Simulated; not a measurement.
# Pb: stiffness from strained cells, part 2 of 4

Aim: the elastic tensor from the stress of slightly strained cells, and the moduli that follow. Runs: cell and atoms relaxed (PAW); reference run (PAW); cell relaxed at 2 GPa (PAW); at 2 GPa (PAW).

DFT r²SCAN.

### 3 Reference run, PAW

Contents of input.yaml:

```yaml
crystal:
  lattice:
    - [0.0, 2.49758729771, 2.49758729771]
    - [2.49758729771, 0.0, 2.49758729771]
    - [2.49758729771, 2.49758729771, 0.0]
  atoms:
    - { symbol: Pb, position: [0.0, 0.0, 0.0] }
kpoints:
  mp_grid: { grid: [20, 20, 20] }
scf:
  occupations: { method: fermi_dirac, width: 0.1 }
hamiltonian:
  xc: r2scan
  pseudopotentials: { kind: paw }
elastic:
  mode: relaxed_ion
  stencil: two_point
  amplitude: 0.008
```

Launch:

```console
> dft run input.yaml --threads 1 --pin off --max-ram 2560MiB --backend cpu --events-out ev --progress --plain --runs-dir out
```

Log:

```text
Engine: dft
Pseudopotentials: kind: paw
Pseudopotential: Pb, paw, valence charge 14, recommended cutoff 500 eV (meta_gga), Pb.paw
Functional definition: r2SCAN
  parameter k0 = 0.174
  parameter k1 = 0.065
  parameter a1 = 4.9479
  exchange = r2scan_x(k0 = k0, k1 = k1, a1 = a1)
  correlation = r2scan_c
Crystal: 1 atoms, lattice volume = 31.160 Å³
Basis set: ecut = 500 eV, 749 PW (Γ), exchange–correlation on 108×108×108 points (64 copies of the dense FFT grid, shifted against one another)
Bands: 11, of which v1, the nominal top of the filled ones, is band 7 counted from 1 (6 counted from 0)
Symmetry: 48 space group operations
Space group: Fm-3m (ITA 225), of the structure as read, at distance tolerance 3.1e-5 Å
k-points: 256 of 8000
Non-local potential: Pb, projectors of the file, l = 0: 2, l = 1: 2, l = 2: 2, l = 3: 2
PAW form: soft (Blöchl's): semilocal exchange-correlation on the pseudo side does not see the compensation charge
PAW frozen core: Pb, regenerated for the run's functional (the file was generated under x = pbe(κ = 0.804, μ = 0.2195149727645171), c = pbe(β = 0.06672455060314922))
PAW one-centre angular grid: Pb, 590 points (default); XC on 160 Gauss nodes
Initial density: superposition of atomic densities (neutral atoms: chi_scale 0, normalization atom), corrected by the library's trained network
Initial wavefunctions: pseudopotential atomic-orbital guess
Functional: x = r2scan, c = r2scan; τ floored in thin density (d = 2e-4 eV/Å³)
SCF iter   1: F=—  HF=-11920.866046 eV  |F-HF|=—  |Δ(HF+E_count)|=         —  Δρ=6.52e-3  dr2=9.36e-3  dr2_τ=5.58e-4  ethr=1.77e-3  ⟨swp⟩=5.8  Hψ=19159  notcnv=0
preconditioner: auto → none  [metal: Δε(μ)=0.011 eV  Ē_g=20.843 eV  σ=0.100 eV  W_gap=0.03  n_scr=8 (ndim 8)  ℏωp=24.9 eV  f_vac=0.000  D(μ)=0.49/eV (n_scr^D=0)  sad-step TF]
SCF iter   2: F=—  HF=-11920.865310 eV  |F-HF|=—  |Δ(HF+E_count)|=   7.36e-4  Δρ=2.99e-3  dr2=2.17e-3  dr2_τ=5.56e-5  ethr=6.68e-5  ⟨swp⟩=2.9  Hψ=7105  notcnv=0  defer=15
SCF iter   3: F=—  HF=-11920.864997 eV  |F-HF|=—  |Δ(HF+E_count)|=   3.12e-4  Δρ=3.05e-4  dr2=3.23e-5  dr2_τ=1.94e-6  ethr=1.55e-5  ⟨swp⟩=2.1  Hψ=4501  notcnv=0  defer=15
SCF iter   4: F=—  HF=-11920.865057 eV  |F-HF|=—  |Δ(HF+E_count)|=   5.98e-5  Δρ=1.13e-4  dr2=3.51e-6  dr2_τ=1.70e-7  ethr=2.31e-7  ⟨swp⟩=3.0  Hψ=4696  notcnv=0  defer=15
SCF iter   5: F=—  HF=-11920.865061 eV  |F-HF|=—  |Δ(HF+E_count)|=   4.20e-6  Δρ=2.81e-5  dr2=1.63e-7  dr2_τ=6.68e-9  ethr=2.51e-8  ⟨swp⟩=2.0  Hψ=4454  notcnv=0  defer=15
SCF iter   6: F=—  HF=-11920.865062 eV  |F-HF|=—  |Δ(HF+E_count)|=   8.23e-7  Δρ=3.16e-6  dr2=3.24e-9  dr2_τ=1.16e-10  ethr=1.16e-9  ⟨swp⟩=3.0  Hψ=4623  notcnv=0  defer=15
SCF iter   7: F=—  HF=-11920.865062 eV  |F-HF|=—  |Δ(HF+E_count)|=   1.46e-9  Δρ=2.89e-7  dr2=2.20e-11  dr2_τ=1.51e-12  ethr=2.31e-11  ⟨swp⟩=2.7  Hψ=4481  notcnv=0  defer=15
SCF iter   8: F=—  HF=-11920.865062 eV  |F-HF|=—  |Δ(HF+E_count)|=  6.55e-11  Δρ=4.38e-8  dr2=5.41e-13  dr2_τ=3.97e-14  ethr=1.57e-13 (applied; sched 1.00e-12)  ⟨swp⟩=2.8  Hψ=4899  notcnv=0  defer=22
SCF iter   9: F=-11920.865062 eV  HF=-11920.865062 eV  |F-HF|=7.28e-12  |Δ(HF+E_count)|=    0.00e0  Δρ=3.36e-9  dr2=3.50e-15  dr2_τ=2.51e-16  ethr=1.00e-12  ⟨swp⟩=6.6  Hψ=13315  notcnv=0
SCF 1 converged in 9 iterations: F = -11920.865062 eV  dr2 = 3.50e-15
Initial density: handed on by an earlier stage of this run
Initial wavefunctions: those handed on with the density
iter 1 solved again at ethr=1.00e-12 eV; its pass at ethr=3.10e-3 eV (dr2=4.58e-15 eV) is discarded
SCF iter   1: F=—  HF=-11920.865062 eV  |F-HF|=—  |Δ(HF+E_count)|=         —  Δρ=3.34e-9  dr2=3.50e-15  dr2_τ=2.52e-16  ethr=1.00e-12  ⟨swp⟩=2.1  Hψ=23837  notcnv=0
preconditioner: auto → none  [metal: Δε(μ)=0.010 eV  Ē_g=20.733 eV  σ=0.100 eV  W_gap=0.03  n_scr=8 (ndim 8)  ℏωp=24.9 eV  f_vac=0.000  D(μ)=0.49/eV (n_scr^D=0)]
SCF iter   2: F=-11920.865062 eV  HF=-11920.865062 eV  |F-HF|=1.27e-11  |Δ(HF+E_count)|=  1.27e-11  Δρ=1.93e-9  dr2=1.10e-15  dr2_τ=1.99e-17  ethr=1.00e-12  ⟨swp⟩=4.1  Hψ=8422  notcnv=0
SCF 2 converged in 2 iterations: F = -11920.865062 eV  dr2 = 1.10e-15
Crystal: 1 atoms, lattice volume = 30.910 Å³
Symmetry: 16 space group operations
k-points: 641 of 8000
iter 1 solved again at ethr=2.05e-7 eV; its pass at ethr=3.10e-3 eV (dr2=2.87e-5 eV) is discarded
SCF iter   1: F=—  HF=-11920.862801 eV  |F-HF|=—  |Δ(HF+E_count)|=         —  Δρ=2.47e-4  dr2=2.54e-5  dr2_τ=6.02e-4  ethr=2.05e-7  ⟨swp⟩=2.5  Hψ=66140  notcnv=0  defer=12
preconditioner: auto → none  [metal: Δε(μ)=0.009 eV  Ē_g=20.777 eV  σ=0.100 eV  W_gap=0.02  n_scr=8 (ndim 8)  ℏωp=25.0 eV  f_vac=0.000  D(μ)=0.49/eV (n_scr^D=0)]
SCF iter   2: F=—  HF=-11920.864751 eV  |F-HF|=—  |Δ(HF+E_count)|=   1.95e-3  Δρ=8.70e-5  dr2=1.77e-6  dr2_τ=1.48e-7  ethr=1.81e-7  ⟨swp⟩=2.1  Hψ=11734  notcnv=0  defer=12
SCF iter   3: F=—  HF=-11920.864754 eV  |F-HF|=—  |Δ(HF+E_count)|=   2.98e-6  Δρ=5.31e-5  dr2=6.44e-7  dr2_τ=1.10e-8  ethr=1.26e-8  ⟨swp⟩=2.0  Hψ=8299  notcnv=0  defer=12
SCF iter   4: F=—  HF=-11920.864755 eV  |F-HF|=—  |Δ(HF+E_count)|=   7.43e-7  Δρ=5.77e-6  dr2=9.55e-9  dr2_τ=8.05e-10  ethr=4.60e-9  ⟨swp⟩=2.5  Hψ=11138  notcnv=0  defer=12
SCF iter   5: F=—  HF=-11920.864755 eV  |F-HF|=—  |Δ(HF+E_count)|=   3.72e-9  Δρ=3.42e-6  dr2=4.50e-9  dr2_τ=4.80e-11  ethr=6.82e-11  ⟨swp⟩=2.0  Hψ=11313  notcnv=0  defer=12
SCF iter   6: F=—  HF=-11920.864755 eV  |F-HF|=—  |Δ(HF+E_count)|=   1.69e-9  Δρ=1.40e-6  dr2=7.73e-10  dr2_τ=8.77e-12  ethr=3.22e-11  ⟨swp⟩=2.5  Hψ=9953  notcnv=0  defer=12
SCF iter   7: F=—  HF=-11920.864755 eV  |F-HF|=—  |Δ(HF+E_count)|=  3.38e-10  Δρ=7.14e-7  dr2=2.01e-10  dr2_τ=2.43e-12  ethr=5.52e-12  ⟨swp⟩=1.6  Hψ=8013  notcnv=0  defer=12
SCF iter   8: F=—  HF=-11920.864755 eV  |F-HF|=—  |Δ(HF+E_count)|=  1.18e-10  Δρ=2.24e-7  dr2=1.99e-11  dr2_τ=2.36e-13  ethr=1.44e-12  ⟨swp⟩=2.4  Hψ=9994  notcnv=0  defer=12
SCF iter   9: F=—  HF=-11920.864755 eV  |F-HF|=—  |Δ(HF+E_count)|=  1.64e-11  Δρ=8.15e-8  dr2=2.60e-12  dr2_τ=3.11e-14  ethr=1.42e-13 (applied; sched 1.00e-12)  ⟨swp⟩=2.6  Hψ=10082  notcnv=0  defer=46
SCF iter  10: F=-11920.864755 eV  HF=-11920.864755 eV  |F-HF|=1.82e-12  |Δ(HF+E_count)|=  5.46e-12  Δρ=1.18e-9  dr2=3.66e-16  dr2_τ=1.05e-16  ethr=1.00e-12  ⟨swp⟩=3.1  Hψ=29381  notcnv=0
SCF 3 converged in 10 iterations: F = -11920.864755 eV  dr2 = 3.66e-16
Crystal: 1 atoms, lattice volume = 31.409 Å³
Basis set: ecut = 500 eV, 805 PW (Γ), exchange–correlation on 108×108×108 points (64 copies of the dense FFT grid, shifted against one another)
iter 1 solved again at ethr=2.68e-10 eV; its pass at ethr=3.10e-3 eV (dr2=3.75e-8 eV) is discarded
SCF iter   1: F=—  HF=-11920.864751 eV  |F-HF|=—  |Δ(HF+E_count)|=         —  Δρ=1.08e-5  dr2=3.73e-8  dr2_τ=2.10e-7  ethr=2.68e-10  ⟨swp⟩=3.1  Hψ=64006  notcnv=0  defer=3
preconditioner: auto → none  [metal: Δε(μ)=0.020 eV  Ē_g=20.694 eV  σ=0.100 eV  W_gap=0.05  n_scr=8 (ndim 8)  ℏωp=24.8 eV  f_vac=0.000  D(μ)=0.50/eV (n_scr^D=0)]
SCF iter   2: F=—  HF=-11920.864754 eV  |F-HF|=—  |Δ(HF+E_count)|=   2.80e-6  Δρ=6.11e-6  dr2=1.11e-8  dr2_τ=6.08e-10  ethr=2.66e-10  ⟨swp⟩=2.2  Hψ=11748  notcnv=0  defer=3
SCF iter   3: F=—  HF=-11920.864754 eV  |F-HF|=—  |Δ(HF+E_count)|=   2.23e-8  Δρ=4.28e-6  dr2=5.15e-9  dr2_τ=2.02e-10  ethr=7.91e-11  ⟨swp⟩=1.3  Hψ=7559  notcnv=0  defer=3
SCF iter   4: F=—  HF=-11920.864754 eV  |F-HF|=—  |Δ(HF+E_count)|=   2.34e-8  Δρ=7.52e-7  dr2=1.84e-10  dr2_τ=7.64e-12  ethr=3.68e-11  ⟨swp⟩=2.1  Hψ=10899  notcnv=0  defer=3
SCF iter   5: F=—  HF=-11920.864754 eV  |F-HF|=—  |Δ(HF+E_count)|=  7.09e-11  Δρ=4.19e-7  dr2=7.02e-11  dr2_τ=8.10e-13  ethr=1.31e-12  ⟨swp⟩=2.6  Hψ=11732  notcnv=0  defer=3
SCF iter   6: F=—  HF=-11920.864754 eV  |F-HF|=—  |Δ(HF+E_count)|=  3.46e-11  Δρ=1.57e-7  dr2=9.59e-12  dr2_τ=9.20e-14  ethr=5.02e-13 (applied; sched 1.00e-12)  ⟨swp⟩=2.1  Hψ=8633  notcnv=0  defer=15
SCF iter   7: F=—  HF=-11920.864754 eV  |F-HF|=—  |Δ(HF+E_count)|=  5.46e-12  Δρ=8.12e-8  dr2=2.55e-12  dr2_τ=2.75e-14  ethr=6.85e-14 (applied; sched 1.00e-12)  ⟨swp⟩=2.1  Hψ=9150  notcnv=0  defer=45
SCF iter   8: F=—  HF=-11920.864754 eV  |F-HF|=—  |Δ(HF+E_count)|=  3.64e-12  Δρ=2.45e-8  dr2=2.36e-13  dr2_τ=3.18e-15  ethr=1.82e-14 (applied; sched 1.00e-12)  ⟨swp⟩=2.7  Hψ=11126  notcnv=0  defer=45
SCF iter   9: F=-11920.864754 eV  HF=-11920.864754 eV  |F-HF|=3.64e-12  |Δ(HF+E_count)|=  5.46e-12  Δρ=8.84e-9  dr2=3.04e-14  dr2_τ=3.32e-16  ethr=1.00e-12  ⟨swp⟩=4.2  Hψ=22282  notcnv=0
SCF 4 converged in 9 iterations: F = -11920.864754 eV  dr2 = 3.04e-14
Crystal: 1 atoms, lattice volume = 31.159 Å³
Basis set: ecut = 500 eV, 781 PW (Γ), exchange–correlation on 108×108×108 points (64 copies of the dense FFT grid, shifted against one another)
Symmetry: 8 space group operations
k-points: 1166 of 8000
iter 1 solved again at ethr=1.64e-7 eV; its pass at ethr=3.10e-3 eV (dr2=2.29e-5 eV) is discarded
SCF iter   1: F=—  HF=-11920.864413 eV  |F-HF|=—  |Δ(HF+E_count)|=         —  Δρ=2.63e-4  dr2=3.97e-5  dr2_τ=2.00e-4  ethr=1.64e-7  ⟨swp⟩=3.5  Hψ=119385  notcnv=0  defer=29
preconditioner: auto → none  [metal: Δε(μ)=0.001 eV  Ē_g=20.732 eV  σ=0.100 eV  W_gap=0.00  n_scr=8 (ndim 8)  ℏωp=24.9 eV  f_vac=0.000  D(μ)=0.49/eV (n_scr^D=0)]
SCF iter   2: F=—  HF=-11920.864954 eV  |F-HF|=—  |Δ(HF+E_count)|=   5.41e-4  Δρ=7.56e-5  dr2=2.02e-6  dr2_τ=1.67e-7  ethr=1.64e-7  ⟨swp⟩=2.0  Hψ=21137  notcnv=0  defer=29
SCF iter   3: F=—  HF=-11920.864955 eV  |F-HF|=—  |Δ(HF+E_count)|=   1.09e-6  Δρ=4.18e-5  dr2=5.02e-7  dr2_τ=5.96e-9  ethr=1.44e-8  ⟨swp⟩=1.4  Hψ=13445  notcnv=0  defer=29
SCF iter   4: F=—  HF=-11920.864956 eV  |F-HF|=—  |Δ(HF+E_count)|=   5.18e-7  Δρ=1.03e-5  dr2=5.45e-8  dr2_τ=4.86e-10  ethr=3.59e-9  ⟨swp⟩=2.3  Hψ=20189  notcnv=0  defer=29
SCF iter   5: F=—  HF=-11920.864956 eV  |F-HF|=—  |Δ(HF+E_count)|=  4.97e-10  Δρ=4.89e-6  dr2=1.27e-8  dr2_τ=5.02e-11  ethr=3.89e-10  ⟨swp⟩=1.3  Hψ=13614  notcnv=0  defer=29
SCF iter   6: F=—  HF=-11920.864956 eV  |F-HF|=—  |Δ(HF+E_count)|=  2.06e-10  Δρ=2.62e-6  dr2=3.74e-9  dr2_τ=1.64e-11  ethr=9.09e-11  ⟨swp⟩=1.0  Hψ=12753  notcnv=0  defer=29
SCF iter   7: F=—  HF=-11920.864956 eV  |F-HF|=—  |Δ(HF+E_count)|=  1.00e-10  Δρ=1.62e-6  dr2=1.42e-9  dr2_τ=7.03e-12  ethr=2.67e-11  ⟨swp⟩=1.0  Hψ=12753  notcnv=0  defer=29
SCF iter   8: F=—  HF=-11920.864956 eV  |F-HF|=—  |Δ(HF+E_count)|=  6.37e-11  Δρ=8.47e-7  dr2=3.87e-10  dr2_τ=2.37e-12  ethr=1.01e-11  ⟨swp⟩=1.0  Hψ=12753  notcnv=0  defer=29
SCF iter   9: F=—  HF=-11920.864956 eV  |F-HF|=—  |Δ(HF+E_count)|=  3.64e-11  Δρ=2.30e-7  dr2=2.87e-11  dr2_τ=1.42e-13  ethr=2.76e-12  ⟨swp⟩=2.0  Hψ=17950  notcnv=0  defer=29
SCF iter  10: F=-11920.864956 eV  HF=-11920.864956 eV  |F-HF|=5.46e-12  |Δ(HF+E_count)|=  1.09e-11  Δρ=2.28e-9  dr2=8.87e-16  dr2_τ=2.69e-16  ethr=1.00e-12  ⟨swp⟩=3.7  Hψ=55832  notcnv=0
SCF 5 converged in 10 iterations: F = -11920.864956 eV  dr2 = 8.87e-16
iter 1 solved again at ethr=7.98e-11 eV; its pass at ethr=3.10e-3 eV (dr2=1.12e-8 eV) is discarded
SCF iter   1: F=—  HF=-11920.864955 eV  |F-HF|=—  |Δ(HF+E_count)|=         —  Δρ=6.34e-6  dr2=1.15e-8  dr2_τ=2.03e-8  ethr=7.98e-11  ⟨swp⟩=2.5  Hψ=111884  notcnv=0  defer=6
preconditioner: auto → none  [metal: Δε(μ)=0.005 eV  Ē_g=20.732 eV  σ=0.100 eV  W_gap=0.01  n_scr=8 (ndim 8)  ℏωp=24.9 eV  f_vac=0.000  D(μ)=0.49/eV (n_scr^D=0)]
SCF iter   2: F=—  HF=-11920.864956 eV  |F-HF|=—  |Δ(HF+E_count)|=   2.72e-7  Δρ=2.09e-6  dr2=3.58e-10  dr2_τ=1.61e-10  ethr=7.98e-11  ⟨swp⟩=2.0  Hψ=21101  notcnv=0  defer=6
SCF iter   3: F=—  HF=-11920.864956 eV  |F-HF|=—  |Δ(HF+E_count)|=   1.24e-8  Δρ=1.06e-6  dr2=1.02e-10  dr2_τ=3.06e-11  ethr=2.56e-12  ⟨swp⟩=2.0  Hψ=15119  notcnv=0  defer=6
SCF iter   4: F=—  HF=-11920.864956 eV  |F-HF|=—  |Δ(HF+E_count)|=   4.20e-9  Δρ=8.23e-8  dr2=1.72e-12  dr2_τ=5.08e-14  ethr=7.32e-13 (applied; sched 1.00e-12)  ⟨swp⟩=2.3  Hψ=21042  notcnv=0  defer=12
SCF iter   5: F=—  HF=-11920.864956 eV  |F-HF|=—  |Δ(HF+E_count)|=  3.64e-12  Δρ=2.86e-8  dr2=1.45e-13  dr2_τ=1.42e-14  ethr=1.00e-12  ⟨swp⟩=5.2  Hψ=44994  notcnv=0
SCF iter   6: F=-11920.864956 eV  HF=-11920.864956 eV  |F-HF|=3.64e-12  |Δ(HF+E_count)|=  1.27e-11  Δρ=3.30e-9  dr2=2.41e-15  dr2_τ=1.80e-16  ethr=1.00e-12  ⟨swp⟩=4.8  Hψ=39020  notcnv=0
SCF 6 converged in 6 iterations: F = -11920.864956 eV  dr2 = 2.41e-15
SCF converged after 2 iterations
Free energy (F): -11920.865062 eV
Harris-Foulkes:  -11920.865062 eV  (|F-HF|=1.27e-11)
Internal energy: -11920.848917 eV  (E = F + TS)
E sigma→0 (E₀):  -11920.856990 eV
Entropy (-TS):   -0.016145 eV (-16.145 meV/atom)
Fermi energy:    10.546490 eV
--- Per-component energies (eV) ---
  E_band       = -50.644228
  E_kinetic    = 288.246977
  E_local      = -1035.353260  (includes V_loc(G=0)·N_el)
  E_nonlocal   = 350.322244
  E_hartree    = 411.924574
  E_xc         = -207.918235
  E_vxc        = -144.886891  (∫ρ·V_xc dr)
  E_paw        = -10433.787105  (= ΣΔE_a)
  E_vpaw       = -343.572133  (= ΣTr[D̂ρ^β])
  E_aug_tail   = 0.000019  (compensation charges beyond the density's cutoff)
  E_vtau       = 10.749667  (kinetic-family band-sum trace: ∫τ·v_τ [+ j·A + Jᵃ·Aᵃ] dr)
  E_ewald      = -1295.249634
  E_core_change = 0.965502  (= ΣΔE_core)
  E_smearing   = -0.016145  (= −TS)
  E_closure    = 0.000000  (closes the sum)
  Σ components = -11920.865062   (vs F -11920.865062, Δ=0.00e0)
--- Forces (eV/Å), atoms counted from 1 ---
  atom   1  Pb     0.00000000     0.00000000     0.00000000
  max |Σ_I F_I| component: 1.63e-29 eV/Å
--- Stress (GPa, compression-positive) ---
       -0.002885      -0.000000       0.000000
       -0.000000      -0.002885      -0.000000
       -0.000000       0.000000      -0.002885
  P = ⅓ Tr σ = -0.0029 GPa (-0.029 kbar)
--- Band table (eV; the first three rows and the last of 256) ---
  k-point 0: bands = ["-7.2498", "-7.2498", "-7.2498", "-7.1152", "-7.1152", "-1.6001", "18.0113", "18.0113", "18.0113", "20.8267", "22.4518"]
  k-point 1: bands = ["-7.2498", "-7.2461", "-7.2461", "-7.1155", "-7.1155", "-1.5509", "17.3804", "17.9479", "17.9479", "20.6616", "22.7490"]
  k-point 2: bands = ["-7.2501", "-7.2363", "-7.2363", "-7.1155", "-7.1155", "-1.4032", "16.0037", "17.7737", "17.7737", "20.4192", "23.2766"]
  k-point 255: bands = ["-7.2355", "-7.1899", "-7.1899", "-7.0680", "-6.9465", "3.6017", "9.0894", "9.0894", "10.8870", "21.8114", "23.1429"]
--- Elastic constants: 2 strain directions × 2 members + reference (group order 48) ---
  dense FFT box of the reference and of every strained cell: 27×27×27
  strains applied: 11, 23; error gains: componentwise 1.00 (the most a stress slope's error grows in a printed constant), spectral 1.73 (1 for all six strains in a standard setting)
  C = ∂σ_k/∂η_j (tension-positive GPa; Voigt order 11 22 33 23 13 12):
        49.520     41.217     41.217     -0.000     -0.000     -0.000
        41.217     49.520     41.217     -0.000     -0.000      0.000
        41.217     41.217     49.520     -0.000      0.000      0.000
        -0.000      0.000      0.000     17.166      0.000     -0.000
         0.000     -0.000     -0.000     -0.000     17.166      0.000
         0.000     -0.000      0.000     -0.000     -0.000     17.166
  reference stress σ⁰ (GPa):      0.003      0.003      0.003      0.000      0.000      0.000
  C* (energy form; C + prestress term) asymmetry max|C*_kj − C*_jk| = 7.105e-15 GPa — a small one proves nothing (zero by symmetry where the batch's group is 432, −43m or m−3m); a large one is finite-difference/SCF noise where every solve meets its electron count
  moduli (Voigt/Reuss/Hill, GPa): K = 43.98/43.98/43.98   G = 11.96/7.62/9.79   E = 27.34   ν = 0.396
  mechanically stable: yes (min eigenvalue of sym C = 8.30 GPa)
  strain η (Voigt 11):  stress-route row diagonal C_11 = 49.52 GPa, energy-path curvature d²(F+E_count+ΔE)/dδ²/Ω₀ = 49.47 GPa
         δ    σ_11 (GPa)             F (eV)   n_scf  n_hpsi   n_pw
    -8.000e-3      -0.4015      -11920.8647546      10  186345    809   relax 0 steps, max|allowed force component| 0.00e0 eV/Å
     8.000e-3       0.3908      -11920.8647543       9  167453    822   relax 0 steps, max|allowed force component| 0.00e0 eV/Å
  strain η (Voigt 23):  stress-route row diagonal C_44 = 17.17 GPa, energy-path curvature d²(F+E_count+ΔE)/dδ²/Ω₀ = 17.15 GPa
         δ    σ_23 (GPa)             F (eV)   n_scf  n_hpsi   n_pw
    -8.000e-3      -0.1373      -11920.8649555      10  318547    817   relax 0 steps, max|allowed force component| 0.00e0 eV/Å
     8.000e-3       0.1373      -11920.8649555       6  271900    817   relax 0 steps, max|allowed force component| 0.00e0 eV/Å
```

It took 92 s on 1 thread of Intel Xeon 6975P-C (Granite Rapids), shared host; peak memory 0.86 GiB.

C in GPa (Voigt order xx, yy, zz, yz, xz, xy):

```
49.5 41.2 41.2  0.0  0.0  0.0
41.2 49.5 41.2  0.0  0.0  0.0
41.2 41.2 49.5  0.0  0.0  0.0
 0.0  0.0  0.0 17.2  0.0  0.0
 0.0  0.0  0.0  0.0 17.2  0.0
 0.0  0.0  0.0  0.0  0.0 17.2
```

(Continued in part 3 of 4.)
